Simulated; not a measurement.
**HfB: structure types compared**

2 trial structures of HfB are relaxed, then compared.

Computed with an electronic-structure code (DFT PBE, scalar-relativistic, plane waves, PAW, unless a step's input says otherwise).

## 1. The starting structure

Symmetry: Fm-3m, No. 225, cubic system. The conventional cell has a = 4.620 Å, b = 4.620 Å, c = 4.620 Å, α = 90.00°, β = 90.00°, γ = 90.00°. Around Hf (site symmetry m-3m) lie 6 B at 2.31 Å. Around B (site symmetry m-3m) lie 6 Hf at 2.31 Å.

Structure file:

```
CELL_PARAMETERS angstrom
0.00000 2.31000 2.31000
2.31000 0.00000 2.31000
2.31000 2.31000 0.00000
ATOMIC_POSITIONS crystal
Hf 0.50000 0.50000 0.50000
B 0.00000 0.00000 0.00000
```

This is candidate A: structure reported for this formula (Fm-3m, No. 225).

## 2. A first look at the start (candidate A)

Contents of input.yaml:

```yaml
crystal:
  lattice:
    - [0.0, 2.31, 2.31]
    - [2.31, 0.0, 2.31]
    - [2.31, 2.31, 0.0]
  atoms:
    - { symbol: Hf, position: [0.5, 0.5, 0.5] }
    - { symbol: B, position: [0.0, 0.0, 0.0] }
basis:
  ecutwfc: 420
kpoints:
  mp_grid: { grid: [6, 6, 6] }
hamiltonian:
  xc: pbe
scf:
  occupations: { method: gaussian, width: 0.1 }
  lower_state_search: "off"
output:
  forces: true
  stress: true
  eigenvalues: true
```

Launch:

```console
$ dft run input.yaml --threads 1 --pin off --max-ram 2560MiB --backend cpu --events-out ev --progress --plain --runs-dir out
```

What it wrote, cut to the lines that bear on the results:

```text
[...]
SCF converged after 6 iterations
Free energy (F): -15877.831517 eV
[...]
E sigma→0 (E₀):  -15877.827184 eV
Entropy (-TS):   -0.008667 eV (-4.334 meV/atom)
Fermi energy:    19.451191 eV
[...]
--- Forces (eV/Å), atoms counted from 1 ---
  atom   1  Hf     0.00000000    -0.00000000     0.00000000
  atom   2  B     -0.00000000     0.00000000    -0.00000000
[...]
--- Stress (GPa, compression-positive) ---
       29.858795       0.000000      -0.000000
        0.000000      29.858795       0.000000
        0.000000      -0.000000      29.858795
  P = ⅓ Tr σ = 29.8588 GPa (298.588 kbar)
--- Band table (eV; the first three rows and the last of 16) ---
  k-point 0: bands = ["-40.2271", "-8.7279", "-8.7279", "-8.7279", "9.7867", "9.7867", "9.7867", "9.7867", "9.8780", "9.8780", "9.8780", "10.0903", "21.8269", "21.8269", "21.8269", "23.6908", "23.6908", "23.6908", "23.8417"]
[...]
```

Wall time 2.8 s (1 thread of an x86-64 CPU, shared host); peak memory 0.3 GiB.

The probe gives pressure 29.9 GPa, largest force 0.00 eV/Å, gap on this mesh none (metal). Stress or forces are large, so a loose relaxation on a coarse mesh comes first.

## 3. A loose first relaxation (candidate A)

Edit input.yaml of step 2 so:

```diff
@@ -21 +21,6 @@
   eigenvalues: true
+relax:
+  adjacent_minimum: "off"
+  f_tol: 0.04
+  max_steps: 70
+  cell: { stress_tol: 0.4 }
```

Launch:

```console
$ dft run input.yaml --threads 1 --pin off --max-ram 2560MiB --backend cpu --events-out ev --progress --plain --runs-dir out
```

What it wrote:

```text
Warning: RAYON_NUM_THREADS=1 ignored (pool sized by the plan → 1); use --threads N
Engine: dft, x86_64-unknown-linux-gnu
Pseudopotentials: kind: paw
Pseudopotential: Hf, paw, valence charge 26, recommended cutoff 420 eV (normal), Hf.paw
Pseudopotential: B, paw, valence charge 3, recommended cutoff 420 eV (normal), B.paw
Functional definition: PBE
  parameter kappa = 0.804
  parameter beta = 0.06672455060314922
  exchange = pbe_x(kappa = kappa, mu = beta*pi^2/3)
  correlation = pbe_c(beta = beta)
Crystal: 2 atoms, lattice volume = 24.653 Å³
Basis set: ecut = 420 eV, 531 PW (Γ), exchange–correlation on 48×48×48 points (8 copies of the dense FFT grid, shifted against one another)
Bands: 19, of which v1, the nominal top of the filled ones, is band 15 counted from 1 (14 counted from 0)
Symmetry: 48 space group operations
Space group: Fm-3m (ITA 225), of the structure as read, at distance tolerance 2.9e-5 Å
k-points: 16 of 216
Non-local potential: Hf, projectors of the file, l = 0: 3, l = 1: 2, l = 2: 2, l = 3: 3
Non-local potential: B, projectors of the file, l = 0: 2, l = 1: 2, l = 2: 1
PAW form: soft (Blöchl's): semilocal exchange-correlation on the pseudo side does not see the compensation charge
PAW one-centre angular grid: Hf, 590 points (default); XC on 64 Gauss nodes
PAW one-centre angular grid: B, 110 points (default); XC on 64 Gauss nodes
Initial density: superposition of atomic densities (neutral atoms: chi_scale 0, normalization atom), corrected by the library's trained network
Initial wavefunctions: pseudopotential atomic-orbital guess
Functional: x = pbe(κ = 0.804, μ = 0.2195149727645171), c = pbe(β = 0.06672455060314922)
SCF iter   1: F=—  HF=-15877.831835 eV  |F-HF|=—  |Δ(HF+E_count)|=         —  Δρ=2.96e-3  dr2=1.51e-3  ethr=1.77e-3  ⟨swp⟩=5.1  Hψ=1252  notcnv=0
preconditioner: auto → none  [insulator: Δε(μ)=0.513 eV  Ē_g=18.149 eV  σ=0.100 eV  W_gap=0.59  n_scr=14 (ndim 8)  ℏωp=38.9 eV  f_vac=0.000  D(μ)=1.72/eV (n_scr^D=14)  ε∞_Penn≈5.6]
SCF iter   2: F=—  HF=-15877.831489 eV  |F-HF|=—  |Δ(HF+E_count)|=   3.46e-4  Δρ=1.35e-3  dr2=2.57e-4  ethr=5.22e-6  ⟨swp⟩=2.2  Hψ=574  notcnv=0
SCF iter   3: F=—  HF=-15877.831527 eV  |F-HF|=—  |Δ(HF+E_count)|=   3.84e-5  Δρ=4.08e-4  dr2=3.66e-5  ethr=8.86e-7  ⟨swp⟩=2.1  Hψ=509  notcnv=0
SCF iter   4: F=—  HF=-15877.831516 eV  |F-HF|=—  |Δ(HF+E_count)|=   1.08e-5  Δρ=1.25e-4  dr2=1.50e-6  ethr=1.26e-7  ⟨swp⟩=2.1  Hψ=528  notcnv=0
iter 5 did not close the SCF: its close was put off for the readings that it lacked (scf_convergence_deferred on its scf_iter line)
SCF iter   5: F=-15877.831517 eV  HF=-15877.831517 eV  |F-HF|=4.95e-8  |Δ(HF+E_count)|=   9.26e-7  Δρ=2.08e-5  dr2=4.19e-8  ethr=5.18e-9  ⟨swp⟩=2.9  Hψ=513  notcnv=0
SCF iter   6: F=-15877.831517 eV  HF=-15877.831517 eV  |F-HF|=3.19e-9  |Δ(HF+E_count)|=   2.33e-9  Δρ=1.93e-6  dr2=3.19e-10  ethr=1.44e-10  ⟨swp⟩=4.8  Hψ=1462  notcnv=0
SCF 1 converged in 6 iterations: F = -15877.831517 eV  dr2 = 3.19e-10
relax step   1: F+E_penalty+E_count = -15877.83151715 eV  Δ(F+E_penalty+E_count) = +0.000e0 eV  max|allowed force component| = 3.017e-29 eV/Å  Δτ_max = 0.0000 Å  P = +29.859 GPa  Ω = 24.653 Å³  (6 SCF iters, dr2 threshold 1.00e-7 eV, accepted)
Crystal: 2 atoms, lattice volume = 28.437 Å³
Basis set: ecut = 420 eV, 537 PW (Γ), exchange–correlation on 48×48×48 points (8 copies of the dense FFT grid, shifted against one another)
Initial density: handed on by an earlier stage of this run
Initial wavefunctions: those handed on with the density
iter 1 solved again at ethr=2.36e-4 eV; its pass at ethr=3.10e-3 eV (dr2=6.85e-2 eV) is discarded
SCF iter   1: F=—  HF=-15878.149289 eV  |F-HF|=—  |Δ(HF+E_count)|=         —  Δρ=1.31e-2  dr2=7.01e-2  ethr=2.36e-4  ⟨swp⟩=1.4  Hψ=1889  notcnv=0
preconditioner: auto → none  [insulator: Δε(μ)=0.415 eV  Ē_g=17.952 eV  σ=0.100 eV  W_gap=0.52  n_scr=14 (ndim 8)  ℏωp=36.2 eV  f_vac=0.000  D(μ)=1.83/eV (n_scr^D=14)  ε∞_Penn≈5.1]
SCF iter   2: F=—  HF=-15878.130767 eV  |F-HF|=—  |Δ(HF+E_count)|=   1.85e-2  Δρ=4.38e-3  dr2=8.51e-3  ethr=2.36e-4  ⟨swp⟩=3.1  Hψ=614  notcnv=0
SCF iter   3: F=—  HF=-15878.127901 eV  |F-HF|=—  |Δ(HF+E_count)|=   2.87e-3  Δρ=1.45e-3  dr2=3.91e-4  ethr=2.94e-5  ⟨swp⟩=2.0  Hψ=500  notcnv=0
SCF iter   4: F=—  HF=-15878.128074 eV  |F-HF|=—  |Δ(HF+E_count)|=   1.74e-4  Δρ=4.22e-4  dr2=2.74e-5  ethr=1.35e-6  ⟨swp⟩=2.1  Hψ=536  notcnv=0
SCF iter   5: F=—  HF=-15878.128061 eV  |F-HF|=—  |Δ(HF+E_count)|=   1.33e-5  Δρ=1.18e-4  dr2=1.73e-6  ethr=9.46e-8  ⟨swp⟩=2.9  Hψ=616  notcnv=0
SCF iter   6: F=—  HF=-15878.128061 eV  |F-HF|=—  |Δ(HF+E_count)|=   6.25e-8  Δρ=3.77e-5  dr2=2.67e-7  ethr=6.90e-10  ⟨swp⟩=7.1  Hψ=1606  notcnv=0
SCF iter   7: F=-15878.128061 eV  HF=-15878.128061 eV  |F-HF|=3.87e-8  |Δ(HF+E_count)|=   1.52e-8  Δρ=1.54e-5  dr2=5.71e-8  ethr=6.90e-10  ⟨swp⟩=4.0  Hψ=1034  notcnv=0
SCF 2 converged in 7 iterations: F = -15878.128061 eV  dr2 = 5.71e-8
relax step   2: F+E_penalty+E_count = -15878.12806114 eV  Δ(F+E_penalty+E_count) = -2.965e-1 eV  max|allowed force component| = 1.959e-29 eV/Å  Δτ_max = 0.0000 Å  P = -1.123 GPa  Ω = 28.437 Å³  energy of the carried Pulay correction = -3.069e-3 eV  (7 SCF iters, dr2 threshold 2.00e-7 eV, accepted)
Crystal: 2 atoms, lattice volume = 28.280 Å³
iter 1 solved again at ethr=2.68e-7 eV; its pass at ethr=3.10e-3 eV (dr2=7.77e-5 eV) is discarded
SCF iter   1: F=—  HF=-15878.128846 eV  |F-HF|=—  |Δ(HF+E_count)|=         —  Δρ=4.51e-4  dr2=7.88e-5  ethr=2.68e-7  ⟨swp⟩=2.1  Hψ=1674  notcnv=0
preconditioner: auto → none  [insulator: Δε(μ)=0.464 eV  Ē_g=17.791 eV  σ=0.100 eV  W_gap=0.55  n_scr=14 (ndim 8)  ℏωp=36.3 eV  f_vac=0.000  D(μ)=2.01/eV (n_scr^D=14)  ε∞_Penn≈5.2]
SCF iter   2: F=—  HF=-15878.128833 eV  |F-HF|=—  |Δ(HF+E_count)|=   1.28e-5  Δρ=1.55e-4  dr2=1.05e-5  ethr=2.68e-7  ⟨swp⟩=2.9  Hψ=530  notcnv=0
SCF iter   3: F=—  HF=-15878.128830 eV  |F-HF|=—  |Δ(HF+E_count)|=   3.50e-6  Δρ=5.14e-5  dr2=3.51e-7  ethr=3.62e-8  ⟨swp⟩=2.0  Hψ=468  notcnv=0
SCF iter   4: F=-15878.128830 eV  HF=-15878.128830 eV  |F-HF|=4.98e-8  |Δ(HF+E_count)|=   1.95e-7  Δρ=1.47e-5  dr2=3.32e-8  ethr=6.90e-10  ⟨swp⟩=5.7  Hψ=1368  notcnv=0
SCF 3 converged in 4 iterations: F = -15878.128830 eV  dr2 = 3.32e-8
relax step   3: F+E_penalty+E_count = -15878.12882970 eV  Δ(F+E_penalty+E_count) = -7.686e-4 eV  max|allowed force component| = 2.978e-29 eV/Å  Δτ_max = 0.0000 Å  P = -0.197 GPa  Ω = 28.280 Å³  energy of the carried Pulay correction = -2.950e-3 eV  (4 SCF iters, dr2 threshold 2.00e-7 eV, accepted)
Initial wavefunctions: pseudopotential atomic-orbital guess (no wavefunctions were taken with the density)
iter 1 solved again at ethr=2.30e-8 eV; its pass at ethr=3.10e-3 eV (dr2=6.67e-6 eV) is discarded
SCF iter   1: F=—  HF=-15878.132783 eV  |F-HF|=—  |Δ(HF+E_count)|=         —  Δρ=2.88e-4  dr2=3.30e-6  ethr=2.30e-8  ⟨swp⟩=3.0  Hψ=2053  notcnv=0
preconditioner: auto → none  [insulator: Δε(μ)=0.461 eV  Ē_g=17.796 eV  σ=0.100 eV  W_gap=0.55  n_scr=14 (ndim 8)  ℏωp=36.3 eV  f_vac=0.000  D(μ)=2.00/eV (n_scr^D=14)  ε∞_Penn≈5.2]
SCF iter   2: F=—  HF=-15878.132792 eV  |F-HF|=—  |Δ(HF+E_count)|=   9.39e-6  Δρ=1.51e-4  dr2=1.63e-6  ethr=1.14e-8  ⟨swp⟩=2.0  Hψ=532  notcnv=0
SCF iter   3: F=—  HF=-15878.132798 eV  |F-HF|=—  |Δ(HF+E_count)|=   5.73e-6  Δρ=8.58e-5  dr2=2.58e-7  ethr=5.62e-9  ⟨swp⟩=2.0  Hψ=511  notcnv=0
SCF iter   4: F=—  HF=-15878.132799 eV  |F-HF|=—  |Δ(HF+E_count)|=   1.18e-6  Δρ=3.28e-5  dr2=4.54e-8  ethr=8.91e-10  ⟨swp⟩=2.0  Hψ=356  notcnv=0
SCF iter   5: F=—  HF=-15878.132799 eV  |F-HF|=—  |Δ(HF+E_count)|=   1.86e-7  Δρ=6.89e-6  dr2=1.71e-9  ethr=1.56e-10  ⟨swp⟩=2.1  Hψ=470  notcnv=0
SCF iter   6: F=-15878.132799 eV  HF=-15878.132799 eV  |F-HF|=1.22e-10  |Δ(HF+E_count)|=   9.67e-9  Δρ=8.50e-7  dr2=3.86e-11  ethr=4.41e-12  ⟨swp⟩=4.1  Hψ=987  notcnv=0
SCF 4 converged in 6 iterations: F = -15878.132799 eV  dr2 = 3.86e-11
relax step   4: F+E_penalty+E_count = -15878.13279933 eV  Δ(F+E_penalty+E_count) = -3.970e-3 eV  max|allowed force component| = 2.153e-29 eV/Å  Δτ_max = 0.0000 Å  P = -0.100 GPa  Ω = 28.280 Å³  stress off target by 9.97e-2 GPa  SCF on the basis re-selected at this cell (its energy is not comparable with the rows above)  (6 SCF iters)
basis re-selected at this cell: Δ(F+E_penalty+E_count) = -3.970e-3 eV, ΔP = +0.098 GPa vs the last step (what re-selecting the basis moved, of the pressure what is left beyond the Pulay correction that the steps carried, after the strain that the cell walked since its last selection, with what the two solves' SCF thresholds leave and, on support functions, any second-order correction that the steps lacked; it is no measure of the basis error at this ecutwfc). This SCF's stress stands 9.97e-2 GPa from its target on what of the cell is left free (relax.cell.stress_tol is 4.00e-1 GPa) and its largest allowed force component is 2.15e-29 eV/Å (relax.f_tol is 4.00e-2 eV/Å): within both
SCF converged after 6 iterations
Free energy (F): -15878.132799 eV
Harris-Foulkes:  -15878.132799 eV  (|F-HF|=1.22e-10)
Internal energy: -15878.122780 eV  (E = F + TS)
E sigma→0 (E₀):  -15878.127790 eV
Entropy (-TS):   -0.010019 eV (-5.010 meV/atom)
Fermi energy:    16.770565 eV
--- Per-component energies (eV) ---
  E_band       = 29.376580
  E_kinetic    = 469.121572
  E_local      = -5374.191664  (includes V_loc(G=0)·N_el)
  E_nonlocal   = -1231.220053
  E_hartree    = 2524.819512
  E_xc         = -331.721098
  E_vxc        = -303.797207  (∫ρ·V_xc dr)
  E_paw        = -7006.362002  (= ΣΔE_a)
  E_vpaw       = 1419.825102  (= ΣTr[D̂ρ^β])
  E_aug_tail   = -0.000003  (compensation charges beyond the density's cutoff)
  E_ewald      = -4928.569045
  E_smearing   = -0.010019  (= −TS)
  E_closure    = -0.000000  (closes the sum)
  Σ components = -15878.132799   (vs F -15878.132799, Δ=0.00e0)
--- Forces (eV/Å), atoms counted from 1 ---
  atom   1  Hf     0.00000000    -0.00000000    -0.00000000
  atom   2  B     -0.00000000     0.00000000    -0.00000000
  max |Σ_I F_I| component: 4.11e-29 eV/Å
--- Stress (GPa, compression-positive) ---
       -0.099678      -0.000000       0.000000
        0.000000      -0.099678      -0.000000
        0.000000      -0.000000      -0.099678
  P = ⅓ Tr σ = -0.0997 GPa (-0.997 kbar)
--- Band table (eV; the first three rows and the last of 16) ---
  k-point 0: bands = ["-43.5609", "-12.0817", "-12.0817", "-12.0817", "6.4396", "6.4516", "6.4516", "6.4516", "6.5029", "6.5029", "6.5029", "7.8388", "18.9854", "18.9854", "18.9854", "20.5696", "20.5696", "20.5696", "20.6431"]
  k-point 1: bands = ["-43.5552", "-12.1946", "-12.0941", "-12.0941", "6.4441", "6.4499", "6.4612", "6.4612", "6.4932", "6.4932", "6.5034", "8.4988", "17.2230", "17.8752", "17.8752", "19.8627", "19.8627", "21.2116", "23.7917"]
  k-point 2: bands = ["-43.5438", "-12.4127", "-12.1188", "-12.1188", "6.4371", "6.4645", "6.4701", "6.4701", "6.4862", "6.4862", "6.5042", "10.2156", "14.7576", "16.3346", "16.3346", "21.3985", "21.3985", "21.9981", "27.2495"]
  k-point 15: bands = ["-43.5304", "-12.4202", "-12.2997", "-12.2407", "6.4652", "6.4654", "6.4668", "6.4796", "6.4803", "6.4863", "6.4863", "11.1797", "15.5885", "15.7267", "16.3977", "20.4996", "22.9347", "23.5162", "23.7055"]
--- Relaxed structure (3 steps of the walk, 3 accepted, 1 SCFs on fresh bases) ---
  F+E_penalty+E_count = -15878.13279933 eV   max|allowed force component| = 2.153e-29 eV/Å   (the final SCF, on the basis selected at the relaxed cell)
  cell:  # Å, volume = 28.2797 Å³
    - [-2.3279480975291728e-33, 2.4181400993555546, 2.4181400993555546]
    - [2.4181400993555546, -6.751367943586656e-34, 2.4181400993555546]
    - [2.4181400993555546, 2.4181400993555546, -6.0826003642691095e-34]
  atoms:
    - { symbol: Hf, position: [0.5, 0.5, 0.5] }
    - { symbol: B, position: [-9.98746138186344e-36, 7.816274124931411e-36, 2.1711872569287317e-35] }
```

Wall time 12 s (1 thread of an x86-64 CPU, shared host); peak memory 0.32 GiB.

The steps of the relaxation:

| step | energy from step 1 (eV/cell) | largest force component (eV/Å) | pressure (GPa) | volume (Å³) |
| --- | --- | --- | --- | --- |
| 1 | 0.0000 | 0.0000 | 29.86 | 24.65 |
| 2 | -0.2965 | 0.0000 | -1.12 | 28.44 |
| 3 | -0.2973 | 0.0000 | -0.20 | 28.28 |
| 4 | -0.3013 | 0.0000 | -0.10 | 28.28 |

Step 1 is the start. Step 4 repeats the geometry before it on a plane-wave basis chosen anew for that cell, so its energy need not be comparable with the rows above.

Lengths and angles in the start's conventional setting:

|  | before | after | change |
| --- | --- | --- | --- |
| a (Å) | 4.620 | 4.836 | +4.7 % |
| b (Å) | 4.620 | 4.836 | +4.7 % |
| c (Å) | 4.620 | 4.836 | +4.7 % |
| volume (Å³/atom) | 12.33 | 14.14 | +14.7 % |
| shortest distance (Å) | 2.310 | 2.418 | +4.7 % |
| space group (0.01 Å) | Fm-3m | Fm-3m | same |

Forces and stress were held to the start's 48 operations: a distortion of lower symmetry was not tested.

## 4. Relaxing cell and atoms (candidate A)

Contents of input.yaml:

```yaml
crystal:
  lattice:
    - [0.0, 2.4181400994, 2.4181400994]
    - [2.4181400994, 0.0, 2.4181400994]
    - [2.4181400994, 2.4181400994, 0.0]
  atoms:
    - { symbol: Hf, position: [0.5, 0.5, 0.5] }
    - { symbol: B, position: [0.0, 0.0, 0.0] }
basis:
  ecutwfc: 420
kpoints:
  mp_grid: { grid: [20, 20, 20] }
hamiltonian:
  xc: pbe
scf:
  occupations: { method: gaussian, width: 0.1 }
output:
  forces: true
  stress: true
  eigenvalues: true
relax:
  adjacent_minimum: "off"
  f_tol: 0.01
  max_steps: 80
  cell: { stress_tol: 0.05 }
```

Launch:

```console
$ dft run input.yaml --threads 1 --pin off --max-ram 2560MiB --backend cpu --events-out ev --progress --plain --runs-dir out
```

What it wrote, cut to the lines that bear on the results:

```text
Warning: RAYON_NUM_THREADS=1 ignored (pool sized by the plan → 1); use --threads N
[...]
Pseudopotentials: kind: paw
Pseudopotential: Hf, paw, valence charge 26, recommended cutoff 420 eV (normal), Hf.paw
Pseudopotential: B, paw, valence charge 3, recommended cutoff 420 eV (normal), B.paw
Functional definition: PBE
[...]
Crystal: 2 atoms, lattice volume = 28.280 Å³
[...]
  F+E_penalty+E_count = -15878.11215072 eV   max|allowed force component| = 2.337e-29 eV/Å   (the final SCF, on the basis selected at the relaxed cell)
  cell:  # Å, volume = 28.2412 Å³
    - [-4.667473440733369e-34, 2.4170433239571563, 2.4170433239571563]
    - [2.4170433239571563, -1.29178946894004e-34, 2.4170433239571563]
    - [2.4170433239571563, 2.4170433239571563, -1.8470723619246513e-34]
  atoms:
    - { symbol: Hf, position: [0.5, 0.5, 0.5] }
    - { symbol: B, position: [2.074090978258495e-37, -3.111136467246972e-37, -1.3481591356825204e-36] }
```

Run time: 97 s. Hardware: 1 thread of an x86-64 CPU, shared host; peak memory 0.44 GiB.

Relaxation path:

```
step  energy from step 1 (eV/cell)  largest force component (eV/Å)  pressure (GPa)  volume (Å³)
   1                        0.0000                          0.0000           -0.23        28.28
   2                        0.0000                          0.0000            0.21        28.21
   3                       -0.0001                          0.0000            0.00        28.24
   4                        0.0000                          0.0000            0.00        28.24
```

Step 1 is the start. Step 4 repeats the geometry before it on a plane-wave basis chosen anew for that cell, so its energy need not be comparable with the rows above.

Lengths and angles in the start's conventional setting:

|  | before | after | change |
| --- | --- | --- | --- |
| a (Å) | 4.836 | 4.834 | 0.0 % |
| b (Å) | 4.836 | 4.834 | 0.0 % |
| c (Å) | 4.836 | 4.834 | 0.0 % |
| volume (Å³/atom) | 14.14 | 14.12 | -0.1 % |
| shortest distance (Å) | 2.418 | 2.417 | 0.0 % |
| space group (0.01 Å) | Fm-3m | Fm-3m | same |

Forces and stress were held to the start's 48 operations: a distortion of lower symmetry was not tested.

## 5. Candidate B: caesium chloride type (Pm-3m, No. 221)

Symmetry: Pm-3m, No. 221, cubic system. Conventional cell: a = 2.924 Å, b = 2.924 Å, c = 2.924 Å, α = 90.00°, β = 90.00°, γ = 90.00°. Hf (site symmetry m-3m) is surrounded by 8 B at 2.53 Å. B (site symmetry m-3m) has 8 Hf at 2.53 Å as nearest neighbours.

```
CELL_PARAMETERS angstrom
2.92428 0.00000 0.00000
0.00000 2.92428 0.00000
0.00000 0.00000 2.92428
ATOMIC_POSITIONS crystal
Hf 0.00000 0.00000 0.00000
B 0.50000 0.50000 0.50000
```

## 6. A first look at the start (candidate B)

Contents of input.yaml:

```yaml
crystal:
  lattice:
    - [2.9242763071, 0.0, 0.0]
    - [0.0, 2.9242763071, 0.0]
    - [0.0, 0.0, 2.9242763071]
  atoms:
    - { symbol: Hf, position: [0.0, 0.0, 0.0] }
    - { symbol: B, position: [0.5, 0.5, 0.5] }
basis:
  ecutwfc: 420
kpoints:
  mp_grid: { grid: [6, 6, 6] }
hamiltonian:
  xc: pbe
scf:
  occupations: { method: gaussian, width: 0.1 }
  lower_state_search: "off"
output:
  forces: true
  stress: true
  eigenvalues: true
```

Launch:

```console
$ dft run input.yaml --threads 1 --pin off --max-ram 2560MiB --backend cpu --events-out ev --progress --plain --runs-dir out
```

What it wrote, cut to the lines that bear on the results:

```text
Warning: RAYON_NUM_THREADS=1 ignored (pool sized by the plan → 1); use --threads N
[...]
Pseudopotentials: kind: paw
Pseudopotential: Hf, paw, valence charge 26, recommended cutoff 420 eV (normal), Hf.paw
Pseudopotential: B, paw, valence charge 3, recommended cutoff 420 eV (normal), B.paw
Functional definition: PBE
[...]
Crystal: 2 atoms, lattice volume = 25.007 Å³
[...]
  atom   2  B      0.00000000    -0.00000000     0.00000000
[...]
--- Stress (GPa, compression-positive) ---
       15.557183       0.000000       0.000000
        0.000000      15.557183       0.000000
        0.000000       0.000000      15.557183
  P = ⅓ Tr σ = 15.5572 GPa (155.572 kbar)
--- Band table (eV; the first three rows and the last of 20) ---
  k-point 0: bands = ["-40.6167", "-8.9658", "-8.9658", "-8.9658", "9.4834", "9.4834", "9.4834", "9.5152", "9.5152", "9.5152", "9.5253", "9.8250", "18.8577", "18.8577", "23.5697", "23.5697", "23.5697", "26.7860", "26.7860"]
[...]
```

Run time: 3.8 s. Hardware: 1 thread of an x86-64 CPU, shared host; peak memory 0.3 GiB.

The probe gives pressure 15.6 GPa, largest force 0.00 eV/Å, gap on this mesh none (metal). Stress or forces are large, so a loose relaxation on a coarse mesh comes first.

[end of part 1 of 3]
